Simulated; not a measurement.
Molecular dynamics of Ti2GaC

input.yaml

```yaml
accuracy: low
crystal:
  lattice:
    - [-3.16957, -5.489856, 0.0]
    - [4.754355, -2.744928, 0.0]
    - [0.0, 0.0, 13.767243]
  atoms:
    - { symbol: Ti, position: [0.5, 0.3333333, 0.0859591] }
    - { symbol: Ti, position: [0.5, 0.6666667, 0.5859591] }
    - { symbol: Ti, position: [0.5, 0.6666667, 0.9140409] }
    - { symbol: Ti, position: [0.5, 0.3333333, 0.4140409] }
    - { symbol: Ga, position: [0.5, 0.3333333, 0.75] }
    - { symbol: Ga, position: [0.5, 0.6666667, 0.25] }
    - { symbol: C, position: [0.75, 0.5, 0.5] }
    - { symbol: C, position: [0.75, 0.5, 0.0] }
    - { symbol: Ti, position: [0.25, 0.8333333, 0.0859591] }
    - { symbol: Ti, position: [0.25, 0.1666667, 0.5859591] }
    - { symbol: Ti, position: [0.25, 0.1666667, 0.9140409] }
    - { symbol: Ti, position: [0.25, 0.8333333, 0.4140409] }
    - { symbol: Ga, position: [0.25, 0.8333333, 0.75] }
    - { symbol: Ga, position: [0.25, 0.1666667, 0.25] }
    - { symbol: C, position: [0.5, 0.0, 0.5] }
    - { symbol: C, position: [0.5, 0.0, 0.0] }
    - { symbol: Ti, position: [0.0, 0.3333333, 0.0859591] }
    - { symbol: Ti, position: [0.0, 0.6666667, 0.5859591] }
    - { symbol: Ti, position: [0.0, 0.6666667, 0.9140409] }
    - { symbol: Ti, position: [0.0, 0.3333333, 0.4140409] }
    - { symbol: Ga, position: [0.0, 0.3333333, 0.75] }
    - { symbol: Ga, position: [0.0, 0.6666667, 0.25] }
    - { symbol: C, position: [0.25, 0.5, 0.5] }
    - { symbol: C, position: [0.25, 0.5, 0.0] }
    - { symbol: Ti, position: [0.75, 0.8333333, 0.0859591] }
    - { symbol: Ti, position: [0.75, 0.1666667, 0.5859591] }
    - { symbol: Ti, position: [0.75, 0.1666667, 0.9140409] }
    - { symbol: Ti, position: [0.75, 0.8333333, 0.4140409] }
    - { symbol: Ga, position: [0.75, 0.8333333, 0.75] }
    - { symbol: Ga, position: [0.75, 0.1666667, 0.25] }
    - { symbol: C, position: [0.0, 0.0, 0.5] }
    - { symbol: C, position: [0.0, 0.0, 0.0] }
basis:
  ecutwfc: 420.0
kpoints:
  mp_grid: { grid: [2, 2, 1] }
hamiltonian:
  xc: pbe
  dispersion: d3bj
scf:
  occupations: { method: fermi_dirac, width: 0.36 }
  lower_state_search: "off"
md:
  timestep: 0.75
  n_steps: 100
  ensemble: nvt_nose_hoover
  temperature: 4200.0
  initial_velocities: maxwell_boltzmann
  seed: 792754
  nose_hoover: { tau: 50.0, chain_length: 1 }
```

Run as:

```bash
$ dft run input.yaml --threads 2 --pin off --max-ram 5120MiB --backend cpu --events-out ev --progress --plain --runs-dir out
```

It starts from an unrelaxed structure (largest force component 0.70 eV/Å).

Output, in part (step lines):

```
md step     0: t =     0.00 fs  T =  4200.0 K  F+E_penalty+E_count = -72305.85642074 eV  E_kin = 16.829652 eV  conserved = -72289.02676888 eV  (8 SCF iters)
md step     1: t =     0.75 fs  T =  4190.1 K  F+E_penalty+E_count = -72305.81687304 eV  E_kin = 16.790170 eV  conserved = -72289.02670545 eV  (8 SCF iters)
md step     2: t =     1.50 fs  T =  4164.9 K  F+E_penalty+E_count = -72305.71558691 eV  E_kin = 16.689002 eV  conserved = -72289.02661017 eV  (8 SCF iters)
md step     3: t =     2.25 fs  T =  4124.7 K  F+E_penalty+E_count = -72305.55410867 eV  E_kin = 16.527742 eV  conserved = -72289.02648059 eV  (8 SCF iters)
md step     4: t =     3.00 fs  T =  4070.0 K  F+E_penalty+E_count = -72305.33464496 eV  E_kin = 16.308670 eV  conserved = -72289.02631259 eV  (8 SCF iters)
md step     5: t =     3.75 fs  T =  4001.6 K  F+E_penalty+E_count = -72305.06011671 eV  E_kin = 16.034804 eV  conserved = -72289.02609859 eV  (4 SCF iters)
md step     6: t =     4.50 fs  T =  3920.6 K  F+E_penalty+E_count = -72304.73424180 eV  E_kin = 15.709976 eV  conserved = -72289.02583065 eV  (3 SCF iters)
md step     7: t =     5.25 fs  T =  3828.0 K  F+E_penalty+E_count = -72304.36163595 eV  E_kin = 15.338928 eV  conserved = -72289.02550188 eV  (4 SCF iters)
[... lines left out ...]
```

The steps, from the saved trajectory:

| time (fs) | T (K) | potential energy less start (eV) | conserved less start (meV/atom) |
| --- | --- | --- | --- |
| 0.0 | 4200 | 0.000 | 0.00 |
| 2.2 | 4125 | 0.302 | 0.01 |
| 4.5 | 3921 | 1.122 | 0.03 |
| 6.8 | 3614 | 2.357 | 0.07 |
| 9.0 | 3251 | 3.825 | 0.12 |
| 11.2 | 2895 | 5.279 | 0.18 |
| 13.5 | 2604 | 6.476 | 0.20 |
| 15.8 | 2411 | 7.296 | 0.19 |
| 18.0 | 2305 | 7.780 | 0.16 |
| 20.2 | 2251 | 8.071 | 0.13 |
| 22.5 | 2209 | 8.328 | 0.10 |
| 24.8 | 2150 | 8.670 | 0.09 |
| 27.0 | 2055 | 9.167 | 0.09 |
| 29.2 | 1919 | 9.839 | 0.10 |
| 31.5 | 1749 | 10.658 | 0.11 |
| 33.8 | 1561 | 11.545 | 0.14 |
| 36.0 | 1390 | 12.370 | 0.18 |
| 38.2 | 1273 | 12.977 | 0.20 |
| 40.5 | 1239 | 13.256 | 0.21 |
| 42.8 | 1295 | 13.191 | 0.19 |
| 45.0 | 1422 | 12.867 | 0.16 |
| 47.2 | 1591 | 12.412 | 0.14 |
| 49.5 | 1772 | 11.950 | 0.12 |
| 51.8 | 1941 | 11.586 | 0.11 |
| 54.0 | 2077 | 11.396 | 0.11 |
| 56.2 | 2169 | 11.421 | 0.11 |
| 58.5 | 2217 | 11.651 | 0.13 |
| 60.8 | 2237 | 12.018 | 0.17 |
| 63.0 | 2258 | 12.403 | 0.20 |
| 65.2 | 2314 | 12.668 | 0.23 |
| 67.5 | 2437 | 12.703 | 0.24 |
| 69.8 | 2639 | 12.473 | 0.23 |
| 72.0 | 2913 | 12.028 | 0.20 |
| 74.2 | 3233 | 11.482 | 0.18 |

All steps were run. The conserved energy stayed within 0.24 meV per atom of its start (net change 0.17 meV per atom), so the integration is sound. The mean temperature of the second half is 51 % below the set value. A run of 0.075 ps of so small a system gives no equilibrium averages. Limits of this set-up: coarse k mesh, low accuracy level.

Mean squared displacements from the first frame to the last, about the centre of mass: Ti 0.14 Å², Ga 0.36 Å², C 0.08 Å².

Last frame:

```xyz
32
Lattice="-3.1696 -5.4899 0.0000 4.7544 -2.7449 0.0000 0.0000 0.0000 13.7672" Properties=species:S:1:pos:R:3
Ti -0.085 -3.699 1.558
Ti 1.333 -4.535 7.767
Ti 1.542 -4.490 12.732
Ti -0.015 -3.459 5.298
Ga 0.326 -3.568 10.232
Ga 1.981 -4.886 3.337
C -0.230 -5.617 6.578
C -0.202 -5.341 0.082
Ti 3.053 -3.553 1.133
Ti -0.284 -1.950 7.655
Ti -0.083 -1.909 13.006
Ti 3.132 -3.811 5.686
Ga 3.502 -4.212 10.664
Ga -0.132 -1.147 3.106
C -1.836 -2.905 6.873
C -1.816 -2.875 0.214
Ti 1.655 -0.978 1.537
Ti 3.230 -1.736 7.813
Ti 2.963 -1.712 12.862
Ti 1.415 -1.008 5.529
Ga 1.384 -0.775 10.504
Ga 2.898 -2.128 3.729
C 1.853 -2.839 6.886
C 1.567 -2.460 0.095
Ti 1.697 -6.685 1.641
Ti -1.629 -4.692 7.731
Ti -2.068 -4.406 12.491
Ti 1.555 -6.481 5.554
Ga 1.959 -5.822 9.805
Ga -1.201 -4.711 3.776
C 0.003 -0.105 6.925
C 0.052 -0.158 -0.030
```

Run time: 16 min on 2 threads of Arm Neoverse V2 (shared host), peak memory 1.8 GiB.
